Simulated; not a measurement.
# GaH₂+ (triplet): one geometry, many settings at distance Ga1–H2 = 1.380 Å

Aim: run GaH₂+ (triplet) at one geometry under a spread of methods and options, and see what each costs and gives.

The runs use an electronic-structure code, Gaussian basis; the settings change from run to run.

24 further runs of the same task are left out: 3 for a known fault of the program, 16 that didn't finish, 5 set aside as unsound or not needed.

## 1. What is computed

The geometry derives from a PBE0/def2-TZVP stationary point (not a proven minimum). One bond is set to the value named and the two fragments are kept rigid. No spin-orbit coupling is included. 

3 atoms, charge 1, spin multiplicity 3.

Atoms are counted from 1 here; the program's logs count them from 0.

Bond lengths: Ga1–H2 1.380 Å.

## 2. MRCISD+Q(relaxed)(4,7)/def2-SVP

Contents of in.yaml:

```yaml
crystal:
  periodic: [false, false, false]
  atoms:
    - {symbol: Ga, position_ang: [0.000000, 0.003202, -0.035803]}
    - {symbol: H, position_ang: [0.000000, 0.813531, 1.081232]}
    - {symbol: H, position_ang: [0.000000, -1.035050, 1.395423]}
basis:
  gaussian: {orbitals: def2-SVP}
total_charge: 1
magnetization: {spin_polarized: false, initial_magnetization: 2}
correlation: {method: fic_mrcisd_q_relaxed, electrons: outside_noble_gas, active_space: {window: {electrons: 4, orbitals: 7}, states: [{multiplicity: 3, weights: [1, 1, 1, 1]}]}}
scf: {lower_state_search: light}
```

Command:

```
$ dft run in.yaml --threads 1 --pin off --events-out ev --progress --plain --max-ram 2393MiB
```

Output, cut to the lines that bear on the results:

```text
Functional definition: HF
  name "HF"
  cite "Fock, Z. Phys. 61, 126 (1930) doi:10.1007/BF01340294"
  parent pbe
[...]
688 factors; integrals over basis functions are off by at most 1.8e-7 eV
[...]
mean field -52347.77183823 eV, -1923.7451324607 hartree, gradient 1.1e-6 eV, S^2 2.000000; 0 other end points of the search recorded, 0 dependent functions left out
reference -52347.77183823 eV, -1923.7451324607 hartree; 17, 15 occupied and 25, 27 virtual orbitals, 688 factors
state -52348.63427930 eV, -1923.7768265854 hartree
state -52344.98116010 eV, -1923.6425769310 hartree
state -52343.48024692 eV, -1923.5874193891 hartree
state -52343.07442765 eV, -1923.5725058061 hartree
contracted CI cycle   1: correlation 0.00000000 eV, 0.0000000000 hartree, residual 5.71e0 eV
contracted CI cycle   2: correlation -0.55072111 eV, -0.0202386274 hartree, residual 1.25e0 eV
contracted CI cycle   3: correlation -0.58029049 eV, -0.0213252820 hartree, residual 4.04e-1 eV
contracted CI cycle   4: correlation -0.58365446 eV, -0.0214489059 hartree, residual 1.33e-1 eV
contracted CI cycle   5: correlation -0.58405230 eV, -0.0214635262 hartree, residual 5.05e-2 eV
contracted CI cycle   6: correlation -0.58411916 eV, -0.0214659832 hartree, residual 2.47e-2 eV
contracted CI cycle   7: correlation -0.58413211 eV, -0.0214664591 hartree, residual 8.88e-3 eV
[...]
contracted CI cycle   3: correlation -0.60096146 eV, -0.0220849262 hartree, residual 2.50e0 eV
contracted CI cycle   4: correlation -0.53166109 eV, -0.0195381848 hartree, residual 1.21e0 eV
contracted CI cycle   5: correlation -0.56213367 eV, -0.0206580313 hartree, residual 4.46e-1 eV
contracted CI cycle   6: correlation -0.56650065 eV, -0.0208185151 hartree, residual 1.56e-1 eV
contracted CI cycle   7: correlation -0.56741348 eV, -0.0208520607 hartree, residual 2.37e-1 eV
contracted CI cycle   8: correlation -0.56663612 eV, -0.0208234933 hartree, residual 1.38e-1 eV
contracted CI cycle   9: correlation -0.56705491 eV, -0.0208388836 hartree, residual 5.75e-2 eV
contracted CI cycle  10: correlation -0.56713840 eV, -0.0208419517 hartree, residual 2.44e-2 eV
contracted CI cycle  11: correlation -0.56715889 eV, -0.0208427048 hartree, residual 2.70e-2 eV
contracted CI cycle  12: correlation -0.56714111 eV, -0.0208420513 hartree, residual 2.48e-2 eV
contracted CI cycle  13: correlation -0.56715460 eV, -0.0208425471 hartree, residual 1.05e-2 eV
contracted CI cycle  14: correlation -0.56715726 eV, -0.0208426447 hartree, residual 4.19e-3 eV
contracted CI cycle  15: correlation -0.56715765 eV, -0.0208426593 hartree, residual 2.93e-3 eV
contracted CI cycle  16: correlation -0.56715725 eV, -0.0208426445 hartree, residual 5.20e-3 eV
contracted CI cycle  17: correlation -0.56715761 eV, -0.0208426576 hartree, residual 1.35e-3 eV
contracted CI cycle  18: correlation -0.56715764 eV, -0.0208426589 hartree, residual 4.59e-4 eV
state -52343.07442765 eV, -1923.5725058061 hartree; corrected -52343.65231828 eV, -1923.5937428948 hartree
Total energy: -52345.66018754 eV, -1923.6675307292 hartree
```

Wall time 6.5 s (1 thread of Intel Xeon Platinum 8259CL at 2.50GHz, shared host).

From the report: 261 determinants; active occupations (of the averaged states) 1.74, 0.95, 0.66, 0.50, 0.13, 0.01, 0.00.

## 3. BCCD(T)/def2-TZVP

Contents of in.yaml:

```yaml
crystal:
  periodic: [false, false, false]
  atoms:
    - {symbol: Ga, position_ang: [0.000000, 0.003202, -0.035803]}
    - {symbol: H, position_ang: [0.000000, 0.813531, 1.081232]}
    - {symbol: H, position_ang: [0.000000, -1.035050, 1.395423]}
basis:
  gaussian: {orbitals: def2-TZVP, fitting: {mean_field: def2-universal-jkfit}}
total_charge: 1
magnetization: {spin_polarized: false, initial_magnetization: 2}
hamiltonian: {xc: {name: B3LYP}}
correlation: {method: bccd_t, electrons: outside_noble_gas}
```

The command is unchanged.

Output, cut to the lines that bear on the results:

```text
Functional definition: B3LYP
  name "B3LYP"
  cite "Stephens, Devlin, Chabalowski & Frisch, J. Phys. Chem. 98, 11623 (1994) doi:10.1021/j100096a001"
  cite "Becke, Phys. Rev. A 38, 3098 (1988) doi:10.1103/PhysRevA.38.3098"
  cite "Lee, Yang & Parr, Phys. Rev. B 37, 785 (1988) doi:10.1103/PhysRevB.37.785"
  cite "Vosko, Wilk & Nusair, Can. J. Phys. 58, 1200 (1980) doi:10.1139/p80-159"
[...]
302 factors; integrals over basis functions are off by at most 8.8e-1 eV
[...]
mean field -52399.52960666 eV, -1925.6471953678 hartree, gradient 4.5e-6 eV, S^2 2.000000; 0 other end points of the search recorded, 0 dependent functions left out
14 core orbitals not correlated: weight in the atoms' cores, before any rotation towards them, 0.995 or more for the frozen orbitals, at most 0.003 for the correlated occupied ones
reference -52354.05013648 eV, -1923.9758556659 hartree; 3, 1 occupied and 43, 45 virtual orbitals, 302 factors
second order -1.17099044 eV of doubles, -0.25418002 eV of singles
cycle   1  -1.66877070 eV  change   -2.4e-1 eV  update   4.0e-2
[...]
cycle  10  -1.76413018 eV  change   -4.4e-6 eV  update   3.9e-6
perturbative correction -0.02556938 eV, -0.0009396575 hartree
Total energy: -52355.83983605 eV, -1924.0416259118 hartree
```

Run time: 2 s. Hardware: 1 thread of Intel Xeon Platinum 8259CL at 2.50GHz, shared host.

From the report: correlation -1.7897 eV; largest double amplitude 0.07.

## 4. BCCD(T) on ROHF/pcseg-2

in.yaml: that of step 3 with these lines changed.

```diff
@@ -7,6 +7,6 @@
 basis:
-  gaussian: {orbitals: def2-TZVP, fitting: {mean_field: def2-universal-jkfit}}
+  gaussian: {orbitals: pcseg-2}
 total_charge: 1
 magnetization: {spin_polarized: false, initial_magnetization: 2}
-hamiltonian: {xc: {name: B3LYP}}
 correlation: {method: bccd_t, electrons: outside_noble_gas}
+scf: {omitted_lower_state_checks: [cluster_reference]}
```

The command is unchanged.

Output, cut to the lines that bear on the results:

```text
Functional definition: HF
  name "HF"
  cite "Fock, Z. Phys. 61, 126 (1930) doi:10.1007/BF01340294"
  parent pbe
[...]
440 factors; integrals over basis functions are off by at most 1.0e-3 eV
[...]
mean field -52354.84002602 eV, -1924.0048835713 hartree, gradient 3.7e-6 eV, S^2 2.000000; 0 other end points of the search recorded, 0 dependent functions left out
14 core orbitals not correlated: weight in the atoms' cores, before any rotation towards them, 0.997 or more for the frozen orbitals, at most 0.002 for the correlated occupied ones
reference -52354.84002602 eV, -1924.0048835713 hartree; 3, 1 occupied and 54, 56 virtual orbitals, 440 factors
second order -1.11313012 eV of doubles, -0.08081880 eV of singles
cycle   1  -1.43728477 eV  change   -2.4e-1 eV  update   4.9e-2
[...]
cycle  11  -1.58106292 eV  change    2.2e-6 eV  update   2.3e-6
perturbative correction -0.02757779 eV, -0.0010134650 hartree
Total energy: -52356.44866674 eV, -1924.0640000271 hartree
Checks for a lower state left out: cluster_reference
```

It took 2.2 s on 1 thread of Intel Xeon Platinum 8259CL at 2.50GHz, shared host.

From the report: correlation -1.6086 eV; largest double amplitude 0.07.

## 5. NEVPT2(10,6)/def2-mTZVP

Contents of in.yaml:

```yaml
crystal:
  periodic: [false, false, false]
  atoms:
    - {symbol: Ga, position_ang: [0.000000, 0.003202, -0.035803]}
    - {symbol: H, position_ang: [0.000000, 0.813531, 1.081232]}
    - {symbol: H, position_ang: [0.000000, -1.035050, 1.395423]}
basis:
  gaussian: {orbitals: def2-mTZVP}
total_charge: 1
magnetization: {spin_polarized: false, initial_magnetization: 2}
hamiltonian: {pseudopotentials: {relativity: scalar}}
correlation: {method: sc_nevpt2, electrons: valence, active_space: {window: {electrons: 10, orbitals: 6}}}
accuracy: high
scf: {lower_state_search: off}
```

Same command.

Output, cut to the lines that bear on the results:

```text
Functional definition: HF
  name "HF"
  cite "Fock, Z. Phys. 61, 126 (1930) doi:10.1007/BF01340294"
  parent pbe
[...]
703 factors; integrals over basis functions are off by at most 4.4e-9 eV
[...]
mean field -52764.73263353 eV, -1939.0681590619 hartree, gradient 9.7e-8 eV, S^2 2.000000; 0 other end points of the search recorded, 0 dependent functions left out
reference -52764.73263353 eV, -1939.0681590619 hartree; 17, 15 occupied and 25, 27 virtual orbitals, 703 factors
state -52764.73347341 eV, -1939.0681899268 hartree
state -52764.73347341 eV, -1939.0681899268 hartree; corrected -52768.78795562 eV, -1939.2171893999 hartree
WARN: 4 active orbitals are nearly empty or full. The corrections depend on them more than the energy does, and are more stable in an active space without them
Total energy: -52768.78795562 eV, -1939.2171893999 hartree
Relativity: scalar
Checks for a lower state left out: stability, starts, cluster_reference, orbital_swaps, neighbouring_geometries, increment
```

It took 2.1 s on 1 thread of Intel Xeon Platinum 8259CL at 2.50GHz, shared host.

From the report: 20 determinants; active occupations 2.00, 2.00, 2.00, 2.00, 1.00, 1.00. The report marks this result as in doubt.

## 6. CCSDT(Q) on UHF/cc-pVDZ

Contents of in.yaml:

```yaml
crystal:
  periodic: [false, false, false]
  atoms:
    - {symbol: Ga, position_ang: [0.000000, 0.003202, -0.035803]}
    - {symbol: H, position_ang: [0.000000, 0.813531, 1.081232]}
    - {symbol: H, position_ang: [0.000000, -1.035050, 1.395423]}
basis:
  gaussian: {orbitals: cc-pVDZ}
total_charge: 1
magnetization: {spin_polarized: true, initial_magnetization: 2}
hamiltonian: {pseudopotentials: {relativity: none}}
correlation: {method: ccsdt_q, electrons: valence}
accuracy: high
```

Same command.

Output, cut to the lines that bear on the results:

```text
Functional definition: HF
  name "HF"
  cite "Fock, Z. Phys. 61, 126 (1930) doi:10.1007/BF01340294"
  parent pbe
[...]
748 factors; integrals over basis functions are off by at most 4.4e-9 eV
[...]
mean field -52353.84742318 eV, -1923.9684060894 hartree, gradient 3.1e-8 eV, S^2 2.020031; 0 other end points of the search recorded, 0 dependent functions left out
9 core orbitals not correlated: weight in the atoms' cores, before any rotation towards them, 1.000 or more for the frozen orbitals, at most 0.000 for the correlated occupied ones
reference -52353.84742318 eV, -1923.9684060894 hartree; 8, 6 occupied and 20, 22 virtual orbitals, 748 factors
second order -1.37309621 eV of doubles, -0.00000000 eV of singles
cycle   1  -1.60455669 eV  change   -2.3e-1 eV  update   5.4e-2
[...]
cycle  23  -1.84390494 eV  change  -5.2e-10 eV  update  9.4e-10
perturbative correction 0.00057397 eV, 0.0000210930 hartree
Total energy: -52355.69075414 eV, -1924.0361472530 hartree
```

Wall time 17 s (1 thread of Intel Xeon Platinum 8259CL at 2.50GHz, shared host); peak memory 0.33 GiB.

From the report: ⟨S²⟩ of the determinant 2.020 (pure triplet: 2.00); correlation -1.8433 eV; T1 0.014; largest double amplitude 0.08.

## 7. All runs side by side

 † marks a result that the program doubts.

| level | correlated | functions | energy (eV) | time |
| --- | --- | --- | --- | --- |
| MRCISD+Q(relaxed)(4,7)/def2-SVP (mean of several states) | outside noble gas | 42 | -52345.6602 | 6.5 s |
| BCCD(T)/def2-TZVP (on B3LYP orbitals) | outside noble gas | 60 | -52355.8398 | 2 s |
| BCCD(T) on ROHF/pcseg-2 | outside noble gas | 71 | -52356.4487 | 2.2 s |
| NEVPT2(10,6)/def2-mTZVP (relativity set) † | valence | 42 | -52768.7880 | 2.1 s |
| CCSDT(Q) on UHF/cc-pVDZ | valence | 37 | -52355.6908 | 17 s |

## 8. What came out

| quantity | value |
| --- | --- |
| runs | 5 |
| quickest | BCCD(T)/def2-TZVP (on B3LYP orbitals), 2 s |
| slowest | CCSDT(Q) on UHF/cc-pVDZ, 17 s |

In words: Total energies in different bases, with other cores or another treatment of relativity can't be set against each other. CCSDT(Q) on UHF/cc-pVDZ took 8 times as long as BCCD(T)/def2-TZVP (on B3LYP orbitals); the jobs differ in more than the method.
